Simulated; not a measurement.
# Se: response to strain

Se is deformed so: equal xy, yz and zx engineering shear strains of -1 %. What stress and forces result, by LAPW, PAW and all-electron datasets made for the crystal?

Method: DFT PBEsol, scalar-relativistic.

### Step 1. The structure to begin with

The structure is trigonal, space group R-3 (No. 148). Conventional cell: a = 11.362 Å, b = 11.362 Å, c = 4.429 Å, α = 90.00°, β = 90.00°, γ = 120.00°. Se (site symmetry 1) is surrounded by 2 Se at 2.36 Å.

Structure file:

```cif
data_structure
_symmetry_space_group_name_H-M 'R-3:H'
_symmetry_Int_Tables_number 148
_cell_length_a 11.3620
_cell_length_b 11.3620
_cell_length_c 4.4290
_cell_angle_alpha 90.000
_cell_angle_beta 90.000
_cell_angle_gamma 120.000
_cell_volume 495.16
loop_
_atom_site_label
_atom_site_type_symbol
_atom_site_symmetry_multiplicity
_atom_site_Wyckoff_symbol
_atom_site_fract_x
_atom_site_fract_y
_atom_site_fract_z
_atom_site_occupancy
Se1 Se 18 f 0.82688 0.53560 0.45378 1
```

The file gives the conventional cell by its symmetry; the runs use the cell typed in the input.

Atoms are numbered in the order of the input: Se1, Se2, Se3, Se4, Se5, Se6.

### Step 2. The deformed structure

Space group R-3 before, P-1 after.

### Step 3. All-electron LAPW

input.yaml

```yaml
crystal:
  lattice:
    - [5.6572185779, 3.2441401502, 1.4315253667]
    - [-5.7047811459, 3.3009501488, 1.4883353653]
    - [0.025417618, -6.5672352491, 1.509129268]
  atoms:
    - { symbol: Se, position: [0.28066, 0.16251, 0.91818] }
    - { symbol: Se, position: [0.91818, 0.28066, 0.16251] }
    - { symbol: Se, position: [0.16251, 0.91818, 0.28066] }
    - { symbol: Se, position: [0.71934, 0.83749, 0.08182] }
    - { symbol: Se, position: [0.08182, 0.71934, 0.83749] }
    - { symbol: Se, position: [0.83749, 0.08182, 0.71934] }
kpoints:
  mp_grid: { grid: [6, 6, 6] }
  band_path:
    path:
      - [0.0, 0.0, 0.0]
      - [0.5, -0.5, 0.0]
      - [0.0, 0.0, 0.5]
      - [0.0, 0.0, 0.0]
      - [0.0, -0.5, 0.5]
      - [-0.5, 0.0, 0.0]
      - [0.0, 0.0, 0.0]
      - [0.0, -0.5, 0.0]
      - [-0.5, 0.0, 0.5]
    npoints: 5
scf:
  occupations: { method: fermi_dirac, width: 0.01 }
hamiltonian:
  xc: pbesol
  pseudopotentials: { kind: all_electron, lapw: { basis_error: 0.001 } }
output:
  forces: true
  stress: true
  eigenvalues: true
```

Launch:

```
$ dft run input.yaml --threads 2 --pin off --max-ram 8192MiB --backend cpu --events-out ev --progress --plain --runs-dir out
```

Log, cut to the lines that bear on the results:

```text
LAPW: plane waves up to 9.419 Å⁻¹, error target 1.0e-3 eV per atom; small_component_spin mean_spin; Se in spheres of 1.171 Å, 24 of its electrons in bands, Dirac shells []
[...]
Pseudopotentials: kind: all_electron
Pseudopotential: Se, LAPW, valence charge 24, Koelling and Harmon's equation, gaussian nucleus
Functional definition: PBEsol
[...]
Crystal: 6 atoms, lattice volume = 165.041 Å³
Basis set: ecut = 338.0163391823474 eV, 2333 PW (Γ), FFT grids on a1+a2+a3, −a1, a3, exchange–correlation at level 2
Bands: 87, of which v1, the nominal top of the filled ones, is band 72 counted from 1 (71 counted from 0)
Symmetry: 2 space group operations
Space group: P-1 (ITA 2), of the structure as read, at distance tolerance 5.5e-5 Å
k-points: 112 of 216
[...]
SCF iter   1: F=—  HF=-396484.740248 eV  |F-HF|=—  |Δ(HF+E_count)|=         —  Δρ=2.20e-2  dr2=6.17e-1  ethr=4.30e-4  ⟨swp⟩=2.3  Hψ=60305  notcnv=0
[...]
the basis was enlarged: its passes take 886.0 KiB over the memory plan, 2 of 2 planned eigensolver slots
[...]
SCF iter   9: F=-396484.481554 eV  HF=-396484.481554 eV  |F-HF|=7.88e-8  |Δ(HF+E_count)|=   5.97e-8  Δρ=5.33e-6  dr2=7.11e-8  ethr=3.56e-10  ⟨swp⟩=3.0  Hψ=27394  notcnv=0
[...]
NSCF: frozen V_eff on 41 k-points
SCF converged after 9 iterations
Free energy (F): -396484.481554 eV
[...]
E sigma→0 (E₀):  -396484.481554 eV
Fermi energy:    7.505085 eV
[...]
--- Forces (eV/Å), atoms counted from 1 ---
  atom   1  Se     0.30936512     0.25707414     0.19230688
  atom   2  Se    -0.22916793    -0.01307541     0.12191025
  atom   3  Se     0.25897725    -0.16927681     0.18494687
  atom   4  Se    -0.30936512    -0.25707414    -0.19230688
  atom   5  Se     0.22916793     0.01307541    -0.12191025
  atom   6  Se    -0.25897725     0.16927681    -0.18494687
[...]
--- Stress (GPa, compression-positive) ---
        0.329078       0.360252       0.440672
        0.360252      -0.255185       0.158867
        0.440672       0.158867       0.265437
  P = ⅓ Tr σ = 0.1131 GPa (1.131 kbar)
--- Band table (eV; the first three rows and the last of 112) ---
[...]
```

Wall time 6.2 min (2 threads of Arm Neoverse V1, shared host); peak memory 2.2 GiB.

This run gives: pressure 0.11 GPa; gap 1.09 eV; largest force 0.446 eV/Å.

### Step 4. Frozen-core PAW

input.yaml, as its differences from that of step 3:

```diff
@@ -14,14 +14,2 @@
   mp_grid: { grid: [6, 6, 6] }
-  band_path:
-    path:
-      - [0.0, 0.0, 0.0]
-      - [0.5, -0.5, 0.0]
-      - [0.0, 0.0, 0.5]
-      - [0.0, 0.0, 0.0]
-      - [0.0, -0.5, 0.5]
-      - [-0.5, 0.0, 0.0]
-      - [0.0, 0.0, 0.0]
-      - [0.0, -0.5, 0.0]
-      - [-0.5, 0.0, 0.5]
-    npoints: 5
 scf:
@@ -30,3 +18,3 @@
   xc: pbesol
-  pseudopotentials: { kind: all_electron, lapw: { basis_error: 0.001 } }
+  pseudopotentials: { kind: paw }
 output:
@@ -35 +23,2 @@
   eigenvalues: true
+  efg: { contact_densities: true }
```

Launch:

```
$ dft run input.yaml --threads 2 --pin off --max-ram 8192MiB --backend cpu --events-out ev --progress --plain --runs-dir out
```

Log:

```text
Engine: dft
Pseudopotentials: kind: paw
Pseudopotential: Se, paw, valence charge 16, recommended cutoff 420 eV (normal)
[... 1 set-up line as earlier in the session ...]
  exchange = pbesol_x
  correlation = pbesol_c
Crystal: 6 atoms, lattice volume = 165.041 Å³
Basis set: ecut = 420 eV, 3215 PW (Γ), exchange–correlation on 90×96×96 points (8 copies of the dense FFT grid, shifted against one another)
Bands: 58, of which v1, the nominal top of the filled ones, is band 48 counted from 1 (47 counted from 0)
[... 2 set-up lines as earlier in the session ...]
k-points: 112 of 216
Non-local potential: Se, projectors of the file, l = 0: 2, l = 1: 2, l = 2: 3, l = 3: 1
PAW form: soft (Blöchl's): semilocal exchange-correlation on the pseudo side does not see the compensation charge
PAW frozen core: Se, regenerated for the run's functional, and the local potential with it (the file was generated under x = pbe(κ = 0.804, μ = 0.2195149727645171), c = pbe(β = 0.06672455060314922))
PAW one-centre angular grid: Se, 590 points (default); XC on 64 Gauss nodes
Initial density: superposition of atomic densities (neutral atoms: chi_scale 0, normalization atom), corrected by the library's trained network
Initial wavefunctions: pseudopotential atomic-orbital guess
Functional: x = pbesol(κ = 0.804, μ = 0.12345679012345678), c = pbesol(β = 0.046)
SCF iter   1: F=—  HF=-32544.845281 eV  |F-HF|=—  |Δ(HF+E_count)|=         —  Δρ=2.61e-3  dr2=1.09e-2  ethr=1.77e-3  ⟨swp⟩=6.1  Hψ=24018  notcnv=0  defer=4
preconditioner: auto → Resta (q_TF=auto, 2.493 Å⁻¹)  ε∞=3.8  [insulator: Δε(μ)=1.079 eV  Ē_g=10.451 eV  σ=0.010 eV  W_gap=1.00  n_scr=42 (ndim 8)  ℏωp=17.3 eV  f_vac=0.093  D(μ)=0.00/eV (n_scr^D=0)  ε∞_Penn≈3.8]
SCF iter   2: F=—  HF=-32544.843648 eV  |F-HF|=—  |Δ(HF+E_count)|=   1.63e-3  Δρ=1.48e-3  dr2=3.23e-3  ethr=1.13e-5  ⟨swp⟩=3.0  Hψ=13552  notcnv=0  defer=448
SCF iter   3: F=—  HF=-32544.844490 eV  |F-HF|=—  |Δ(HF+E_count)|=   8.41e-4  Δρ=3.48e-4  dr2=2.76e-4  ethr=3.36e-6  ⟨swp⟩=2.0  Hψ=8178  notcnv=0  defer=112
automatic band count: iteration 3 solves 55 bands in place of 58: the levels show a gap, and the empty bands left out lie too high to hold charge; the band table lists the bands solved (type scf.n_extra_bands for more)
SCF iter   4: F=—  HF=-32544.844671 eV  |F-HF|=—  |Δ(HF+E_count)|=   1.81e-4  Δρ=9.63e-5  dr2=1.99e-5  ethr=2.88e-7  ⟨swp⟩=2.0  Hψ=8064  notcnv=0  defer=112
SCF iter   5: F=—  HF=-32544.844662 eV  |F-HF|=—  |Δ(HF+E_count)|=   9.59e-6  Δρ=1.84e-5  dr2=7.47e-7  ethr=2.07e-8  ⟨swp⟩=2.0  Hψ=8064  notcnv=0  defer=112
SCF iter   6: F=—  HF=-32544.844663 eV  |F-HF|=—  |Δ(HF+E_count)|=   1.18e-6  Δρ=6.30e-6  dr2=1.09e-7  ethr=1.04e-10  ⟨swp⟩=9.1  Hψ=28973  notcnv=0
SCF iter   7: F=-32544.844663 eV  HF=-32544.844663 eV  |F-HF|=8.48e-10  |Δ(HF+E_count)|=   9.09e-9  Δρ=2.70e-6  dr2=2.12e-8  ethr=1.04e-10  ⟨swp⟩=4.5  Hψ=23329  notcnv=0
SCF 1 converged in 7 iterations: F = -32544.844663 eV  dr2 = 2.12e-8
SCF converged after 7 iterations
Free energy (F): -32544.844663 eV
Harris-Foulkes:  -32544.844663 eV  (|F-HF|=8.48e-10)
Internal energy: -32544.844663 eV  (E = F + TS)
E sigma→0 (E₀):  -32544.844663 eV
Fermi energy:    6.976134 eV
--- Per-component energies (eV) ---
  E_band       = -2482.459933
  E_kinetic    = 704.036645
  E_local      = -15735.103447  (includes V_loc(G=0)·N_el)
  E_nonlocal   = -3548.237461
  E_hartree    = 7690.786787
  E_xc         = -615.975981
  E_vxc        = -583.087535  (∫ρ·V_xc dr)
  E_paw        = -11211.274599  (= ΣΔE_a)
  E_vpaw       = 1298.362796  (= ΣTr[D̂ρ^β])
  E_aug_tail   = -0.003610  (compensation charges beyond the density's cutoff)
  E_ewald      = -9835.123701
  E_core_change = 6.050703  (= ΣΔE_core)
  E_smearing   = -0.000000  (= −TS)
  E_closure    = -0.000000  (closes the sum)
  Σ components = -32544.844663   (vs F -32544.844663, Δ=0.00e0)
--- Forces (eV/Å), atoms counted from 1 ---
  atom   1  Se     0.31058524     0.25931339     0.19590130
  atom   2  Se    -0.23179944    -0.01313344     0.12550774
  atom   3  Se     0.26028702    -0.17148002     0.18850232
  atom   4  Se    -0.31058524    -0.25931339    -0.19590130
  atom   5  Se     0.23179944     0.01313344    -0.12550774
  atom   6  Se    -0.26028702     0.17148002    -0.18850232
  max |Σ_I F_I| component: 0.00e0 eV/Å
--- Stress (GPa, compression-positive) ---
        0.329385       0.360029       0.440463
        0.360028      -0.254429       0.158889
        0.440463       0.158888       0.269231
  P = ⅓ Tr σ = 0.1147 GPa (1.147 kbar)
--- PAW observables at the nuclei: V_zz in 10²¹ V/m², potentials from the cell's mean, atoms counted from 1 ---
  atom   1  Se V_zz =   -56.069576   η = 0.2851   by run symmetry: allowed
            electrostatic potential = -4707.271855 V   contact ρ = 262417.450423 e/Å³
  atom   2  Se V_zz =   -56.812203   η = 0.2736   by run symmetry: allowed
            electrostatic potential = -4707.289125 V   contact ρ = 262417.355919 e/Å³
  atom   3  Se V_zz =   -55.872940   η = 0.2935   by run symmetry: allowed
            electrostatic potential = -4707.269876 V   contact ρ = 262417.193430 e/Å³
  atom   4  Se V_zz =   -56.069576   η = 0.2851   by run symmetry: allowed
            electrostatic potential = -4707.271855 V   contact ρ = 262417.450423 e/Å³
  atom   5  Se V_zz =   -56.812203   η = 0.2736   by run symmetry: allowed
            electrostatic potential = -4707.289125 V   contact ρ = 262417.355919 e/Å³
  atom   6  Se V_zz =   -55.872940   η = 0.2935   by run symmetry: allowed
            electrostatic potential = -4707.269876 V   contact ρ = 262417.193430 e/Å³
--- Band table (eV; the first three rows and the last of 112) ---
  k-point 0: bands = ["-41.7360", "-41.7191", "-41.7039", "-41.6856", "-41.6838", "-41.6777", "-41.6672", "-41.6561", "-41.6529", "-41.6453", "-41.6384", "-41.6122", "-41.4816", "-41.4811", "-41.4771", "-41.4765", "-41.4558", "-41.4556", "-41.4356", "-41.4354", "-41.4307", "-41.4305", "-41.4118", "-41.4117", "-41.3991", "-41.3912", "-41.3792", "-41.3717", "-41.3546", "-41.3525", "-9.3812", "-7.7046", "-7.5932", "-5.4450", "-5.3765", "-3.7296", "0.7745", "1.4659", "2.0132", "2.0398", "3.6912", "3.7426", "4.2748", "5.1268", "5.6148", "5.6381", "5.7170", "5.7598", "8.0647", "8.2064", "8.9477", "9.1244", "9.2418", "9.3781", "12.5205"]
  k-point 1: bands = ["-41.7361", "-41.7190", "-41.7038", "-41.6856", "-41.6838", "-41.6777", "-41.6672", "-41.6560", "-41.6529", "-41.6453", "-41.6385", "-41.6121", "-41.4816", "-41.4811", "-41.4771", "-41.4765", "-41.4557", "-41.4556", "-41.4356", "-41.4354", "-41.4307", "-41.4305", "-41.4118", "-41.4117", "-41.3991", "-41.3911", "-41.3793", "-41.3716", "-41.3546", "-41.3526", "-9.3073", "-7.7538", "-7.5993", "-5.3811", "-5.3555", "-3.7643", "0.8876", "1.3982", "1.7674", "1.9059", "3.3462", "3.7297", "3.8599", "5.3548", "5.4398", "5.6460", "5.9640", "6.0316", "7.8772", "8.0739", "8.7025", "9.2273", "9.4122", "9.7084", "12.4091"]
  k-point 2: bands = ["-41.7363", "-41.7188", "-41.7036", "-41.6855", "-41.6838", "-41.6778", "-41.6672", "-41.6559", "-41.6529", "-41.6454", "-41.6388", "-41.6119", "-41.4816", "-41.4811", "-41.4771", "-41.4765", "-41.4557", "-41.4556", "-41.4356", "-41.4355", "-41.4308", "-41.4305", "-41.4118", "-41.4116", "-41.3992", "-41.3910", "-41.3795", "-41.3713", "-41.3545", "-41.3528", "-9.1397", "-7.8635", "-7.6127", "-5.3810", "-5.1785", "-3.8701", "0.9570", "1.2372", "1.7460", "1.8797", "2.5839", "3.4465", "3.5557", "4.9875", "5.4561", "5.6154", "6.0201", "6.0888", "8.0489", "8.1843", "8.5558", "9.3688", "9.5587", "9.9283", "12.7937"]
  k-point 111: bands = ["-41.7361", "-41.7189", "-41.7037", "-41.6857", "-41.6837", "-41.6778", "-41.6672", "-41.6560", "-41.6529", "-41.6453", "-41.6384", "-41.6124", "-41.4814", "-41.4812", "-41.4771", "-41.4765", "-41.4558", "-41.4555", "-41.4357", "-41.4354", "-41.4307", "-41.4305", "-41.4117", "-41.4117", "-41.3997", "-41.3907", "-41.3789", "-41.3715", "-41.3544", "-41.3532", "-8.8817", "-7.9248", "-7.8380", "-5.4994", "-5.4381", "-3.1886", "1.0648", "1.4470", "1.4881", "2.3581", "2.8148", "2.8406", "3.0512", "4.8712", "4.8755", "5.0849", "5.1381", "6.4375", "7.7769", "7.8455", "8.2451", "9.9324", "10.5871", "10.7060", "13.2081"]
```

Wall time 32 s (2 threads of Arm Neoverse V1, shared host); peak memory 0.94 GiB.

Read from it: pressure 0.11 GPa; gap on the k mesh 1.08 eV; largest force 0.450 eV/Å; Vzz Se1 -56.1 (η = 0.29), Se2 -56.8 (η = 0.27), Se3 -55.9 (η = 0.29) (10²¹ V/m²).

(Continued in part 2 of 2.)
